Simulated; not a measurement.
**ZnS: rattled cells**

The task, for ZnS: see what random moves of the atoms cost.

Program: an electronic-structure code. Level of theory: DFT PBE, scalar-relativistic, plane waves, PAW. These are calculated values, not measurements.

## 1. The structure to begin with

Symmetry: P6_3mc, No. 186, hexagonal system. Conventional cell: a = 3.823 Å, b = 3.823 Å, c = 12.520 Å, α = 90.00°, β = 90.00°, γ = 120.00°. Around Zn (site symmetry 3m) lie 4 S at 2.34 to 2.35 Å. S (site symmetry 3m) is surrounded by 4 Zn at 2.34 to 2.35 Å.

Coordinates:

```xyz
8
Lattice="3.8227 0.0000 0.0000 -1.9114 3.3106 0.0000 0.0000 0.0000 12.5200" Properties=species:S:1:pos:R:3 pbc="T T T"
Zn    0.0000    0.0000    0.0000
Zn    0.0000    0.0000    6.2600
Zn    0.0000    2.2070    3.1300
Zn    1.9114    1.1035    9.3900
S     0.0000    0.0000    2.3475
S     0.0000    0.0000    8.6075
S     0.0000    2.2070    5.4775
S     1.9114    1.1035   11.7375
```

No relaxation comes first: the listed cell is the starting point.

## 2. The undisturbed cell

Input file input.yaml:

```yaml
crystal:
  lattice:
    - [3.8227020304, 0.0, 0.0]
    - [-1.9113510152, 3.3105570694, 0.0]
    - [0.0, 0.0, 12.52]
  atoms:
    - { symbol: Zn, position: [0.0, 0.0, 0.0] }
    - { symbol: Zn, position: [0.0, 0.0, 0.5] }
    - { symbol: Zn, position: [0.3333333333, 0.6666666667, 0.25] }
    - { symbol: Zn, position: [0.6666666667, 0.3333333333, 0.75] }
    - { symbol: S, position: [0.0, 0.0, 0.1875] }
    - { symbol: S, position: [0.0, 0.0, 0.6875] }
    - { symbol: S, position: [0.3333333333, 0.6666666667, 0.4375] }
    - { symbol: S, position: [0.6666666667, 0.3333333333, 0.9375] }
basis:
  ecutwfc: 420
kpoints:
  mp_grid: { grid: [12, 12, 4] }
hamiltonian:
  xc: pbe
scf:
  occupations: { method: gaussian, width: 0.05 }
output:
  forces: true
  stress: true
  eigenvalues: true
  write_density: true
  write_potential: true
  elf: true
  volumetric_format: npy
```

Started as:

```sh
$ dft run input.yaml --threads 2 --pin off --max-ram 5120MiB --backend cpu --events-out ev --progress --plain --runs-dir out
```

Output (excerpt; [...] marks lines left out):

```text
Warning: RAYON_NUM_THREADS=2 ignored (pool sized by the plan → 2); use --threads N
[...]
Pseudopotentials: kind: paw
Pseudopotential: Zn, paw, valence charge 12, recommended cutoff 420 eV (normal), Zn.paw
Pseudopotential: S, paw, valence charge 6, recommended cutoff 420 eV (normal), S.paw
Functional definition: PBE
[...]
Crystal: 8 atoms, lattice volume = 158.444 Å³
Basis set: ecut = 420 eV, 3077 PW (Γ), exchange–correlation on 54×54×180 points (8 copies of the dense FFT grid, shifted against one another)
Bands: 44, of which v1, the nominal top of the filled ones, is band 36 counted from 1 (35 counted from 0)
Symmetry: 12 space group operations
Space group: P63mc (ITA 186), of the structure as read, at distance tolerance 5.4e-5 Å
k-points: 57 of 576 (time reversal used)
[...]
SCF iter   1: F=—  HF=-16890.913345 eV  |F-HF|=—  |Δ(HF+E_count)|=         —  Δρ=6.01e-4  dr2=8.46e-4  ethr=1.77e-3  ⟨swp⟩=8.9  Hψ=11031  notcnv=0
[...]
SCF iter   7: F=-16890.914848 eV  HF=-16890.914848 eV  |F-HF|=6.51e-8  |Δ(HF+E_count)|=   1.50e-7  Δρ=6.94e-6  dr2=5.12e-8  ethr=1.39e-10  ⟨swp⟩=13.1  Hψ=19066  notcnv=0
[...]
SCF converged after 7 iterations
Free energy (F): -16890.914848 eV
[...]
E sigma→0 (E₀):  -16890.914848 eV
Fermi energy:    6.808080 eV
[...]
--- Forces (eV/Å), atoms counted from 1 ---
  atom   1  Zn    -0.00000000    -0.00000000     0.02227743
  atom   2  Zn     0.00000000     0.00000000     0.02227743
  atom   3  Zn     0.00000000     0.00000000     0.00744516
  atom   4  Zn    -0.00000000    -0.00000000     0.00744516
  atom   5  S      0.00000000     0.00000000    -0.04291090
  atom   6  S      0.00000000    -0.00000000    -0.04291090
  atom   7  S      0.00000000     0.00000000     0.01319243
  atom   8  S      0.00000000     0.00000000     0.01319243
[...]
--- Stress (GPa, compression-positive) ---
        1.372124       0.000000       0.000000
        0.000000       1.372124      -0.000000
        0.000000       0.000000       1.234326
  P = ⅓ Tr σ = 1.3262 GPa (13.262 kbar)
--- Band table (eV; the first three rows and the last of 57) ---
[...]
```

Run time: 26 s. Hardware: 2 threads of Arm Neoverse V2, shared host; peak memory 0.57 GiB.

Density in a lattice plane of the grid's cell (edges 3.82 and 12.52 Å, at 0.000 of the third edge), which holds Zn and S.

Ten even steps from ' ' (0.01 e/Å³) to '@' (45.97 e/Å³):
```
                
                
                
                
                
                
                
                
                
%%..          ..
                
                
                
                
                
                
                
                
                
@@..          ..
```
Columns run along the first of these edges and rows up along the second, over one cell in 8 and 20 even steps from the bottom left corner. Atoms in the plane (fractional): Zn at (0.00, 0.00), Zn at (0.00, 0.50), S at (0.00, 0.19), S at (0.00, 0.69).

ELF in the same plane.

Values, 12 rows by 6 columns:
```
0.18 0.18 0.57 0.69 0.57 0.18
0.04 0.04 0.11 0.20 0.11 0.04
0.78 0.80 0.31 0.16 0.31 0.80
0.11 0.79 0.57 0.10 0.56 0.79
0.34 0.31 0.11 0.02 0.11 0.31
0.00 0.09 0.30 0.56 0.30 0.09
0.17 0.18 0.57 0.69 0.57 0.18
0.04 0.04 0.10 0.19 0.10 0.04
0.78 0.80 0.31 0.16 0.31 0.80
0.18 0.79 0.56 0.10 0.56 0.79
0.34 0.31 0.11 0.02 0.11 0.31
0.00 0.09 0.30 0.56 0.30 0.09
```
Columns run along the first of these edges and rows up along the second, over one cell in 6 and 12 even steps from the bottom left corner. Atoms in the plane (fractional): Zn at (0.00, 0.00), Zn at (0.00, 0.50), S at (0.00, 0.19), S at (0.00, 0.69).

Both are smooth fields of the valence electrons: close to the nuclei they are not physical.

Outside the cores ELF peaks at 0.90 on the S–Zn line, 0.8 Å from S; 0.89 in the shell around S, 0.7 Å from S.

Reference values: F = -16890.9148 eV; pressure 1.33 GPa; largest force 0.043 eV/Å; gap on the mesh 2.13 eV.

## 3. Next: rattled cells

All atoms are moved at random with no net shift, in some cells together with a random strain.

## 4. rms move = 0.156 Å

Input file input.yaml:

```yaml
crystal:
  lattice:
    - [3.9090570851, 0.0432949394, 0.1162164708]
    - [-1.9170340252, 3.280971985, 0.035766093]
    - [0.3806287288, 0.3550177708, 12.6804354885]
  atoms:
    - { symbol: Zn, position: [-0.0379476456, -0.0105476078, -0.0033471404] }
    - { symbol: Zn, position: [-0.0314654207, 0.0241791239, 0.4990745401] }
    - { symbol: Zn, position: [0.3464043552, 0.659968994, 0.2490961904] }
    - { symbol: Zn, position: [0.6171302686, 0.3023353928, 0.7495038003] }
    - { symbol: S, position: [0.0297471705, 0.0305113113, 0.1995465909] }
    - { symbol: S, position: [0.0204211713, -0.0250171762, 0.6748898597] }
    - { symbol: S, position: [0.3632229963, 0.6635466294, 0.4406630298] }
    - { symbol: S, position: [0.6924871044, 0.3550233326, 0.9405731292] }
basis:
  ecutwfc: 420
kpoints:
  mp_grid: { grid: [12, 12, 4] }
hamiltonian:
  xc: pbe
scf:
  occupations: { method: gaussian, width: 0.05 }
output:
  forces: true
  stress: true
  eigenvalues: true
```

Started as:

```sh
$ dft run input.yaml --threads 2 --pin off --max-ram 5120MiB --backend cpu --events-out ev --progress --plain --runs-dir out
```

Output (excerpt; [...] marks lines left out):

```text
Warning: RAYON_NUM_THREADS=2 ignored (pool sized by the plan → 2); use --threads N
[...]
[... 4 set-up lines as earlier in the session ...]
[...]
Crystal: 8 atoms, lattice volume = 163.412 Å³
Basis set: ecut = 420 eV, 3217 PW (Γ), exchange–correlation on 54×54×180 points (8 copies of the dense FFT grid, shifted against one another)
Bands: 44, of which v1, the nominal top of the filled ones, is band 36 counted from 1 (35 counted from 0)
Symmetry: 1 space group operations
Space group: P1 (ITA 1), of the structure as read, at distance tolerance 5.5e-5 Å
k-points: 292 of 576 (time reversal used)
[...]
SCF iter   8: F=-16890.122048 eV  HF=-16890.122048 eV  |F-HF|=4.04e-8  |Δ(HF+E_count)|=   3.08e-7  Δρ=4.39e-6  dr2=3.13e-8  ethr=1.39e-10  ⟨swp⟩=6.8  Hψ=58972  notcnv=0
[...]
SCF converged after 8 iterations
Free energy (F): -16890.122048 eV
[...]
E sigma→0 (E₀):  -16890.122048 eV
Fermi energy:    6.445370 eV
[...]
--- Forces (eV/Å), atoms counted from 1 ---
  atom   1  Zn     0.82976803     0.49145105     0.93096394
  atom   2  Zn     0.72348638    -0.58567212    -0.31076556
  atom   3  Zn    -0.02420193     0.91402409     0.69387906
  atom   4  Zn     0.73876081     0.19696670    -0.25481022
  atom   5  S     -0.00967117    -1.00751151    -1.30269773
  atom   6  S     -0.69046508    -0.09456987     1.49868056
  atom   7  S     -0.76287339     0.62312986    -0.63222538
  atom   8  S     -0.80479369    -0.53782892    -0.62302024
[...]
--- Stress (GPa, compression-positive) ---
       -1.521435      -0.372555      -0.475289
       -0.372555       3.737300      -1.282222
       -0.475289      -1.282222      -0.855677
  P = ⅓ Tr σ = 0.4534 GPa (4.534 kbar)
--- Band table (eV; the first three rows and the last of 292) ---
[...]
```

Run time: 1.8 min. Hardware: 2 threads of Arm Neoverse V2, shared host; peak memory 1.4 GiB.

## 5. At rms move = 0.108 Å

Input file input.yaml:

```yaml
crystal:
  lattice:
    - [3.9186279423, -0.0191305287, 0.0929439081]
    - [-1.975881495, 3.3005597385, -0.0797865883]
    - [0.3044071237, -0.125990645, 12.3568832731]
  atoms:
    - { symbol: Zn, position: [-0.0005268517, -0.0081105036, 0.0064931978] }
    - { symbol: Zn, position: [-0.0363364271, -0.0461921886, 0.4949739621] }
    - { symbol: Zn, position: [0.3245036746, 0.6586086895, 0.2568410439] }
    - { symbol: Zn, position: [0.6747728975, 0.3791857719, 0.7485637858] }
    - { symbol: S, position: [-0.0098251717, 0.0116057152, 0.1830092137] }
    - { symbol: S, position: [0.0161655161, 0.003145064, 0.6890481576] }
    - { symbol: S, position: [0.3437163951, 0.6628313388, 0.4349400106] }
    - { symbol: S, position: [0.6875299673, 0.3389261128, 0.9361306285] }
basis:
  ecutwfc: 420
kpoints:
  mp_grid: { grid: [12, 12, 4] }
hamiltonian:
  xc: pbe
scf:
  occupations: { method: gaussian, width: 0.05 }
output:
  forces: true
  stress: true
  eigenvalues: true
```

Started as:

```sh
$ dft run input.yaml --threads 2 --pin off --max-ram 5120MiB --backend cpu --events-out ev --progress --plain --runs-dir out
```

Output (excerpt; [...] marks lines left out):

```text
[...]
SCF converged after 8 iterations
Free energy (F): -16890.427863 eV
[...]
E sigma→0 (E₀):  -16890.427863 eV
Fermi energy:    6.774493 eV
[...]
--- Forces (eV/Å), atoms counted from 1 ---
  atom   1  Zn     0.08553827     0.35625053    -1.40582599
  atom   2  Zn     0.61993334     0.65297443     0.67704232
  atom   3  Zn    -0.15362512     0.39657251    -1.30384332
  atom   4  Zn     0.32528627    -1.05190234     0.39628240
  atom   5  S      0.23114133    -0.39400555     1.51633102
  atom   6  S     -0.35918661     0.99182565    -0.84607491
  atom   7  S     -0.59632801    -0.55523359     0.75819993
  atom   8  S     -0.15276286    -0.39648236     0.20790061
[...]
--- Stress (GPa, compression-positive) ---
       -1.467333       1.124039      -0.876149
        1.124039       2.565733       0.762968
       -0.876149       0.762968       5.426895
  P = ⅓ Tr σ = 2.1751 GPa (21.751 kbar)
--- Band table (eV; the first three rows and the last of 292) ---
[...]
```

It took 1.7 min on 2 threads of Arm Neoverse V2, shared host; peak memory 1.4 GiB.

## 6. At rms move = 0.206 Å

Input file input.yaml:

```yaml
crystal:
  lattice:
    - [3.8227020304, 0.0, 0.0]
    - [-1.9113510152, 3.3105570694, 0.0]
    - [0.0, 0.0, 12.52]
  atoms:
    - { symbol: Zn, position: [-0.0615166078, 0.0021960939, -0.0165533971] }
    - { symbol: Zn, position: [0.0225090271, -0.0166146938, 0.4943255461] }
    - { symbol: Zn, position: [0.3385289871, 0.6862788185, 0.2410828842] }
    - { symbol: Zn, position: [0.6581729736, 0.3559745552, 0.7507793625] }
    - { symbol: S, position: [0.0651044084, 0.0574199895, 0.1846912618] }
    - { symbol: S, position: [0.0312821739, -0.0057851791, 0.6919314103] }
    - { symbol: S, position: [0.3181597095, 0.6453507364, 0.4479617795] }
    - { symbol: S, position: [0.627759328, 0.2751796795, 0.9557811529] }
basis:
  ecutwfc: 420
kpoints:
  mp_grid: { grid: [12, 12, 4] }
hamiltonian:
  xc: pbe
scf:
  occupations: { method: gaussian, width: 0.05 }
output:
  forces: true
  stress: true
  eigenvalues: true
  write_density: true
  write_potential: true
  elf: true
  volumetric_format: npy
```

Started as:

```sh
$ dft run input.yaml --threads 2 --pin off --max-ram 5120MiB --backend cpu --events-out ev --progress --plain --runs-dir out
```

Output (excerpt; [...] marks lines left out):

```text
Warning: RAYON_NUM_THREADS=2 ignored (pool sized by the plan → 2); use --threads N
[...]
[... 4 set-up lines as earlier in the session ...]
[...]
Crystal: 8 atoms, lattice volume = 158.444 Å³
Basis set: ecut = 420 eV, 3077 PW (Γ), exchange–correlation on 54×54×180 points (8 copies of the dense FFT grid, shifted against one another)
Bands: 44, of which v1, the nominal top of the filled ones, is band 36 counted from 1 (35 counted from 0)
[... 1 set-up line as earlier in the session ...]
Space group: P1 (ITA 1), of the structure as read, at distance tolerance 5.4e-5 Å
k-points: 292 of 576 (time reversal used)
[...]
SCF iter   8: F=-16889.483426 eV  HF=-16889.483426 eV  |F-HF|=2.74e-8  |Δ(HF+E_count)|=   5.70e-8  Δρ=4.82e-6  dr2=3.18e-8  ethr=1.39e-10  ⟨swp⟩=13.4  Hψ=98681  notcnv=0
[...]
SCF converged after 8 iterations
Free energy (F): -16889.483426 eV
[...]
E sigma→0 (E₀):  -16889.483426 eV
Fermi energy:    6.879750 eV
[...]
--- Forces (eV/Å), atoms counted from 1 ---
  atom   1  Zn     4.04553641    -2.38406445     1.55676982
  atom   2  Zn    -1.04847586     0.11799228     0.60950804
  atom   3  Zn     0.63800974     0.72925415     0.68443921
  atom   4  Zn     0.99953082    -0.34956717     0.53799752
  atom   5  S     -0.82629356    -1.01475549    -0.14880450
  atom   6  S     -1.07511932     0.21410969    -0.16516285
  atom   7  S      1.13212489    -0.00146199    -1.05766543
  atom   8  S     -3.86532536     2.68849895    -2.01706860
[...]
--- Stress (GPa, compression-positive) ---
        9.228161      -4.144868       1.351309
       -4.144868       5.653089      -0.163757
        1.351309      -0.163757      -0.547602
  P = ⅓ Tr σ = 4.7779 GPa (47.779 kbar)
--- Band table (eV; the first three rows and the last of 292) ---
[...]
```

Run time: 2.4 min. Hardware: 2 threads of Arm Neoverse V2, shared host; peak memory 1.4 GiB.

Density in a lattice plane of the grid's cell (edges 3.82 and 12.52 Å, at 0.002 of the third edge), which holds Zn and S.

Values in e/Å³, 12 rows by 6 columns:
```
 0.52  0.20  0.30  0.44  0.34  0.45
 0.05  0.05  0.07  0.08  0.06  0.05
 0.90  0.72  0.28  0.16  0.16  0.46
 0.84  1.08  0.31  0.08  0.14  0.78
 0.36  0.25  0.08  0.03  0.05  0.16
32.10  3.88  0.27  0.18  0.17  0.85
 0.32  0.22  0.18  0.21  0.15  0.15
 0.04  0.04  0.05  0.06  0.05  0.04
 0.73  0.59  0.28  0.23  0.18  0.38
 0.76  1.10  0.36  0.11  0.17  0.81
 0.35  0.21  0.07  0.04  0.07  0.20
15.83  0.51  0.31  0.43  0.49  6.88
```
Columns run along the first of these edges and rows up along the second, over one cell in 6 and 12 even steps from the bottom left corner. Atoms in the plane (fractional): Zn at (0.94, 0.98), Zn at (0.02, 0.49), S at (0.03, 0.69).

ELF in the same plane.

Ten even steps from ' ' (0.00) to '@' (0.87):
```
  ..++@@%%%%::  
....==##%%**--::
      ::--::    
++==::........==
%%@@%%--..::**@@
  --@@**..::@@@@
%%@@@@++  ::%%@@
####==..    ::**
................
    ::==**==..  
  ..::**##**::..
....::==**++::..
      ..::..    
==--::........--
@@@@%%::....**@@
::++@@++..::%%@@
##%%@@++..::%%@@
@@%%++..    --##
......::--::....
  ..--%%%%**::  
```
Columns run along the first of these edges and rows up along the second, over one cell in 8 and 20 even steps from the bottom left corner. Atoms in the plane (fractional): Zn at (0.94, 0.98), Zn at (0.02, 0.49), S at (0.03, 0.69).

Both are smooth fields of the valence electrons: close to the nuclei they are not physical.

The highest ELF values outside the cores: 0.90 on the S–Zn line, 0.8 Å from S; 0.90 in the shell around S, 0.8 Å from S.

(Part 1 of 2 ends here.)
